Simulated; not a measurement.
**Ga2O3: H on a O site**

What does H on a O site do to the electrons of Ga2O3? The defect is relaxed in a supercell and its densities are compared with the perfect crystal's.

Method: DFT PBE, scalar-relativistic, plane waves, PAW.

## (1) Starting point

It takes space group R-3c (No. 167, trigonal). The conventional cell has a = 4.997 Å, b = 4.997 Å, c = 13.451 Å, α = 90.00°, β = 90.00°, γ = 120.00°. Ga (site symmetry 3) has 6 O at 1.93 to 2.08 Å as nearest neighbours. O (site symmetry 2) is surrounded by 4 Ga at 1.93 to 2.08 Å.

Coordinates:

```cif
data_structure
_symmetry_space_group_name_H-M 'R-3c:H'
_symmetry_Int_Tables_number 167
_cell_length_a 4.9974
_cell_length_b 4.9974
_cell_length_c 13.4507
_cell_angle_alpha 90.000
_cell_angle_beta 90.000
_cell_angle_gamma 120.000
_cell_volume 290.91
loop_
_atom_site_label
_atom_site_type_symbol
_atom_site_symmetry_multiplicity
_atom_site_Wyckoff_symbol
_atom_site_fract_x
_atom_site_fract_y
_atom_site_fract_z
_atom_site_occupancy
Ga1 Ga 12 c 0.00000 0.00000 0.35559 1
O1 O 18 e 0.00000 0.69683 0.25000 1
```

The runs take a perfect supercell of 40 atoms; the defect goes to fractional position (0.750, 0.402, 0.098).

## (2) The perfect supercell

The input, input.yaml:

```yaml
crystal:
  lattice:
    - [-4.997398, -2.885249, 4.48355]
    - [4.997398, -2.885249, 4.48355]
    - [0.0, 5.770499, 4.48355]
  atoms:
    - { symbol: Ga, position: [0.855586, 0.355586, 0.355586] }
    - { symbol: Ga, position: [0.355586, 0.855586, 0.355586] }
    - { symbol: Ga, position: [0.355586, 0.355586, 0.855586] }
    - { symbol: Ga, position: [0.855586, 0.855586, 0.855586] }
    - { symbol: Ga, position: [0.644414, 0.144414, 0.144414] }
    - { symbol: Ga, position: [0.144414, 0.644414, 0.144414] }
    - { symbol: Ga, position: [0.144414, 0.144414, 0.644414] }
    - { symbol: Ga, position: [0.644414, 0.644414, 0.644414] }
    - { symbol: Ga, position: [0.144414, 0.144414, 0.144414] }
    - { symbol: Ga, position: [0.644414, 0.644414, 0.144414] }
    - { symbol: Ga, position: [0.644414, 0.144414, 0.644414] }
    - { symbol: Ga, position: [0.144414, 0.644414, 0.644414] }
    - { symbol: Ga, position: [0.355586, 0.355586, 0.355586] }
    - { symbol: Ga, position: [0.855586, 0.855586, 0.355586] }
    - { symbol: Ga, position: [0.855586, 0.355586, 0.855586] }
    - { symbol: Ga, position: [0.355586, 0.855586, 0.855586] }
    - { symbol: O, position: [0.75, 0.401584, 0.098416] }
    - { symbol: O, position: [0.25, 0.901584, 0.098416] }
    - { symbol: O, position: [0.25, 0.401584, 0.598416] }
    - { symbol: O, position: [0.75, 0.901584, 0.598416] }
    - { symbol: O, position: [0.901584, 0.098416, 0.25] }
    - { symbol: O, position: [0.401584, 0.598416, 0.25] }
    - { symbol: O, position: [0.401584, 0.098416, 0.75] }
    - { symbol: O, position: [0.901584, 0.598416, 0.75] }
    - { symbol: O, position: [0.598416, 0.25, 0.401584] }
    - { symbol: O, position: [0.098416, 0.75, 0.401584] }
    - { symbol: O, position: [0.098416, 0.25, 0.901584] }
    - { symbol: O, position: [0.598416, 0.75, 0.901584] }
    - { symbol: O, position: [0.25, 0.098416, 0.401584] }
    - { symbol: O, position: [0.75, 0.598416, 0.401584] }
    - { symbol: O, position: [0.75, 0.098416, 0.901584] }
    - { symbol: O, position: [0.25, 0.598416, 0.901584] }
    - { symbol: O, position: [0.401584, 0.25, 0.098416] }
    - { symbol: O, position: [0.901584, 0.75, 0.098416] }
    - { symbol: O, position: [0.901584, 0.25, 0.598416] }
    - { symbol: O, position: [0.401584, 0.75, 0.598416] }
    - { symbol: O, position: [0.098416, 0.401584, 0.25] }
    - { symbol: O, position: [0.598416, 0.901584, 0.25] }
    - { symbol: O, position: [0.598416, 0.401584, 0.75] }
    - { symbol: O, position: [0.098416, 0.901584, 0.75] }
basis:
  ecutwfc: 420
  fft_grid_basis: typed
kpoints:
  mp_grid: { grid: [3, 3, 3] }
hamiltonian:
  xc: pbe
  pseudopotentials: { kind: paw }
scf:
  occupations: { method: gaussian, width: 0.05 }
output:
  forces: true
  stress: false
  eigenvalues: true
  bader: false
  write_density: true
  volumetric_format: npy
```

Run with:

```
$ dft run input.yaml --threads 4 --pin off --max-ram 10240MiB --backend cpu --events-out ev --progress --plain --runs-dir out
```

Standard output (excerpt; [...] marks lines left out):

```text
Warning: RAYON_NUM_THREADS=4 ignored (pool sized by the plan → 4); use --threads N
[...]
Pseudopotentials: kind: paw
Pseudopotential: Ga, paw, valence charge 13, recommended cutoff 420 eV (normal), Ga.paw
Pseudopotential: O, paw, valence charge 6, recommended cutoff 420 eV (normal), O.paw
Functional definition: PBE
[...]
Crystal: 40 atoms, lattice volume = 387.883 Å³
Basis set: ecut = 420 eV, 7599 PW (Γ), exchange–correlation on 100×100×100 points (8 copies of the dense FFT grid, shifted against one another)
Bands: 216, of which v1, the nominal top of the filled ones, is band 176 counted from 1 (175 counted from 0)
Symmetry: 48 space group operations
Space group: R-3c (ITA 167), of the structure as read, at distance tolerance 7.3e-5 Å
[...]
SCF iter   7: F=-74158.905160 eV  HF=-74158.905160 eV  |F-HF|=2.68e-9  |Δ(HF+E_count)|=   2.82e-8  Δρ=1.32e-6  dr2=6.93e-9  ethr=2.84e-11  ⟨swp⟩=9.8  Hψ=5144  notcnv=0
[...]
SCF converged after 7 iterations
Free energy (F): -74158.905160 eV
[...]
E sigma→0 (E₀):  -74158.905160 eV
Fermi energy:    10.543523 eV
[...]
--- Forces (eV/Å), atoms counted from 1 ---
  atom   1  Ga     0.00000000     0.00000000     0.04683771
  atom   2  Ga     0.00000000     0.00000000     0.04683771
  atom   3  Ga     0.00000000     0.00000000     0.04683771
  atom   4  Ga     0.00000000     0.00000000     0.04683771
  atom   5  Ga     0.00000000    -0.00000000    -0.04683771
  atom   6  Ga     0.00000000    -0.00000000    -0.04683771
  atom   7  Ga     0.00000000    -0.00000000    -0.04683771
  atom   8  Ga     0.00000000    -0.00000000    -0.04683771
[...]
--- Band table (eV; the first three rows and the last of 6) ---
[...]
```

Wall time 4.2 s (4 threads of Intel Xeon 6975P-C (Granite Rapids), shared host); peak memory 2 GiB.

(Part 1 of 4 ends here.)
